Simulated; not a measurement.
**Ca in [Ar] 4s2: an all-electron calculation**

Wanted: eigenvalues, radial structure and energy terms of neutral calcium.

The numbers are computed with a radial shooting solver on a logarithmic mesh, Libxc functionals (non-relativistic Kohn-Sham, exchange-only PBE, spin-polarised, spherical densities, point nucleus), except any that are marked as measured or tabulated.

**What was measured.**

NIST reports: ionisation energy of Ca 6.11316 eV.

The runs below are set against these values where they give the same quantity.

**1. Starting point**

- element: calcium (Z = 20)
- charge: 0
- electrons: 20
- configuration: [Ar] 4s2

The outer shells:

Ca
```
[Ar] core
4s [↑↓]
```

In the logs a row gives level, spin channel, occupation and eigenvalue; Etot, Ekin, Encl (electron-nucleus), Eh (Hartree) and Exc are energies, all in hartree; err is the last residual, it the number of iterations.

**2. The calculation**

Settings of this run:

```text
Z 20
configuration [Ar] 4s2
relativity non-relativistic
functional pbe,
spin polarised
nucleus point
```

Launch:

```bash
$ python run_ks.py task.json out
```

All runs below come from this command, one after another.

Standard output:

```text
1s      1   1.0000        -144.34198799
2s      1   1.0000         -15.04872605
2p      1   3.0000         -12.25194729
3s      1   1.0000          -1.67488893
3p      1   3.0000          -0.99270444
4s      1   1.0000          -0.11584431
1s      2   1.0000        -144.34198799
2s      2   1.0000         -15.04872605
2p      2   3.0000         -12.25194729
3s      2   1.0000          -1.67488893
3p      2   3.0000          -0.99270444
4s      2   1.0000          -0.11584431
Etot -676.5760117583525
Ekin 676.5760117509573
Encl -1603.1628099996883
Eh 285.00824902855663
Exc -34.99746253817807
err 1.69934394191659e-10
it 14
```

Wall time 0.12 s (1 thread of Intel Xeon Platinum 8375C at 2.90GHz, shared host); peak memory 0.25 GiB.

Residual by iteration: 1.8e+00, 1.1e+00, 1.2e-01, 1.1e-02, 9.2e-04, 4.3e-04, 3.1e-05, 1.6e-06, 1.2e-06, 8.6e-07, 1.4e-07, 5.1e-09, 1.7e-10, 1.7e-10.

**3. Shells**

Sizes of the orbitals, from the radial functions (bohr):

| level | occupation | energy (eV) | <r> | outermost maximum (interpolated) | 90 % within | nodes |
| --- | --- | --- | --- | --- | --- | --- |
| 1s | 2 | -3927.7 | 0.07737 | 0.0508 | 0.138 | 0 |
| 2s | 2 | -409.50 | 0.3669 | 0.302 | 0.571 | 1 |
| 2p | 6 | -333.39 | 0.3287 | 0.247 | 0.542 | 0 |
| 3s | 2 | -45.576 | 1.164 | 0.999 | 1.75 | 2 |
| 3p | 6 | -27.013 | 1.277 | 1.05 | 1.98 | 1 |
| 4s | 2 | -3.152 | 4.131 | 3.39 | 6.29 | 3 |

Radial density 4πr²ρ:

| r (bohr) | 4πr²ρ (e/bohr) |
| --- | --- |
| 0.00251 | 0.3820 |
| 0.00378 | 0.8212 |
| 0.00573 | 1.745 |
| 0.00861 | 3.517 |
| 0.0129 | 6.688 |
| 0.0195 | 11.66 |
| 0.0295 | 18.01 |
| 0.0444 | 22.81 |
| 0.0668 | 22.51 |
| 0.101 | 18.02 |
| 0.152 | 18.26 |
| 0.229 | 24.04 |
| 0.344 | 20.32 |
| 0.522 | 8.306 |
| 0.785 | 6.672 |
| 1.18 | 7.129 |
| 1.79 | 2.678 |
| 2.69 | 0.7777 |
| 4.04 | 0.5287 |
| 6.08 | 0.1739 |
| 9.22 | 0.01597 |

Electron localisation function: r (bohr), ELF and a bar.

```
  0.00251  1.00 ##############################
  0.00378  1.00 ##############################
  0.00573  1.00 ##############################
  0.00861  1.00 ##############################
   0.0129  1.00 ##############################
   0.0195  1.00 ##############################
   0.0295  1.00 ##############################
   0.0444  0.99 ##############################
   0.0668  0.88 ##########################
    0.101  0.37 ###########
    0.152  0.33 ##########
    0.229  0.76 #######################
    0.344  0.84 #########################
    0.522  0.23 #######
    0.785  0.40 ############
     1.18  0.88 ##########################
     1.79  0.54 ################
     2.69  0.10 ###
     4.04  0.95 #############################
     6.08  1.00 ##############################
     9.22  1.00 ##############################
```

Radial Coulomb (F) and exchange (G) integrals, eV:

| integral | shells | value |
| --- | --- | --- |
| F0 | 4s, 4s | 5.961 |
| F0 | 4s, 3p | 7.751 |
| G1 | 4s, 3p | 0.456 |
| F0 | 4s, 3s | 7.804 |
| G0 | 4s, 3s | 0.306 |
| F0 | 4s, 2p | 8.251 |
| G1 | 4s, 2p | 0.148 |
| F0 | 3p, 3p | 19.296 |
| F2 | 3p, 3p | 9.657 |
| F0 | 3p, 3s | 20.131 |

X-ray form factor f at sin θ/λ (1/Å): 0.05: 19.10, 0.15: 15.72, 0.25: 12.94, 0.4: 9.64, 0.6: 7.37, 1: 5.18, 1.5: 3.01.

**4. What came out**

| quantity | value |
| --- | --- |
| total energy | -676.57601 hartree |
| exchange-correlation share of it | 5.17 % |
| −T/E | 1.0000 |
| highest occupied level | 4s, -3.152 eV |
| most extended occupied level | 4s up, <r> = 4.13 bohr |
| radius at density 0.001 e/bohr³ | 5.08 bohr |
| maxima of the radial density | 3 |
| ionisation energy, NIST | 6.113 (exp.) eV |

What this shows: 4 principal shells are occupied and 3 maxima appear in the radial density; where shells overlap, one shows as a shoulder or not at all. The ratio −T/E is 1.0000; for a non-relativistic Coulomb system it is 1 up to the kinetic part of correlation. The top level binds by 3.152 eV, 52 % of the NIST ionisation energy of 6.113 eV; the potential of a semilocal functional falls off too fast, so its top eigenvalue is too shallow. 
